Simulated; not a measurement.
Program: an electronic-structure code.

The input (input.yaml):

```yaml
crystal:
  lattice:
    - [4.6844, -3.4792, 0.0]
    - [4.6844, 3.4792, 0.0]
    - [-0.773233, 0.0, 5.062793]
  atoms:
    - { symbol: Cu, position: [0.23173085, 0.05601141, 0.50171917], spin: -0.27 }
    - { symbol: O, position: [0.27778118, 0.2737088, 0.25756687], spin: -0.05 }
    - { symbol: O, position: [0.22980046, 0.33614756, 0.74639762] }
    - { symbol: Mn, position: [-0.00116018, 0.75241076, -0.00053989], spin: 3.17 }
    - { symbol: Cu, position: [0.26493289, 0.53601063, 0.50057843] }
    - { symbol: O, position: [0.26529791, 0.76478976, 0.25580382] }
    - { symbol: O, position: [0.21566893, 0.80724077, 0.75437337] }
    - { symbol: Cu, position: [0.49889925, 0.25219204, -0.00059449] }
    - { symbol: Cu, position: [0.73271521, -0.03161104, 0.49826095] }
    - { symbol: O, position: [0.76794425, 0.1682587, 0.25240705] }
    - { symbol: O, position: [0.72003837, 0.23067738, 0.74131044], spin: -0.05 }
    - { symbol: Cu, position: [0.49888576, 0.75217057, -0.00056994], spin: 0.1 }
    - { symbol: Cu, position: [0.76606242, 0.4484056, 0.49711051], spin: -0.27 }
    - { symbol: O, position: [0.78211629, 0.69718535, 0.24443246] }
    - { symbol: O, position: [0.73247241, 0.7396271, 0.74306324] }
magnetization:
  spin_polarized: true
total_charge: 2
basis:
  ecutwfc: 420.0
kpoints:
  mp_grid: { grid: [2, 2, 2] }
hamiltonian:
  xc: pbe
  pseudopotentials: { kind: paw, paw: { folder: soft_1 } }
scf:
  occupations: { method: fermi_dirac, width: 0.02 }
  lower_state_search: "off"
  max_iter: 93
neb:
  images: 3
  f_tol: 0.03
  initial_path: idpp
  max_iterations: 8
  optimiser: lbfgs
  final_atoms:
    - { symbol: Cu, position: [0.26596007, 0.03385434, 0.50118364] }
    - { symbol: O, position: [0.26640292, 0.26254433, 0.25634555] }
    - { symbol: O, position: [0.21672777, 0.305082, 0.755054] }
    - { symbol: Mn, position: [0.0, 1.25, 0.0] }
    - { symbol: Cu, position: [0.23288319, 0.55371434, 0.50223627] }
    - { symbol: O, position: [0.27892072, 0.77156492, 0.25816532] }
    - { symbol: O, position: [0.23089355, 0.83394155, 0.74698551] }
    - { symbol: Cu, position: [0.5, 0.25, 0.0] }
    - { symbol: Cu, position: [0.76711681, -0.05371434, 0.49776373] }
    - { symbol: O, position: [0.78327223, 0.194918, 0.244946] }
    - { symbol: O, position: [0.73359708, 0.23745567, 0.74365445] }
    - { symbol: Cu, position: [0.5, 0.75, 0.0] }
    - { symbol: Cu, position: [0.73403993, 0.46614566, 0.49881636] }
    - { symbol: O, position: [0.76910645, 0.66605845, 0.25301449] }
  order_check: true
```

Run as:

```bash
$ dft run input.yaml --threads 2 --pin off --max-ram 5120MiB --backend cpu --events-out ev --progress --plain --runs-dir out
```

Q: Does this input run?

A: The program refused the input.

```
Error: invalid value for `neb.final_atoms`: lists 14 atoms but crystal.atoms has 15 — the final endpoint must contain the same atoms in the same order
```

The PBE path search behind this (15 atoms in its input) lasted 0.02 s of wall time on 2 threads of Arm Neoverse V2. The host was shared with other jobs. The program was a development build.
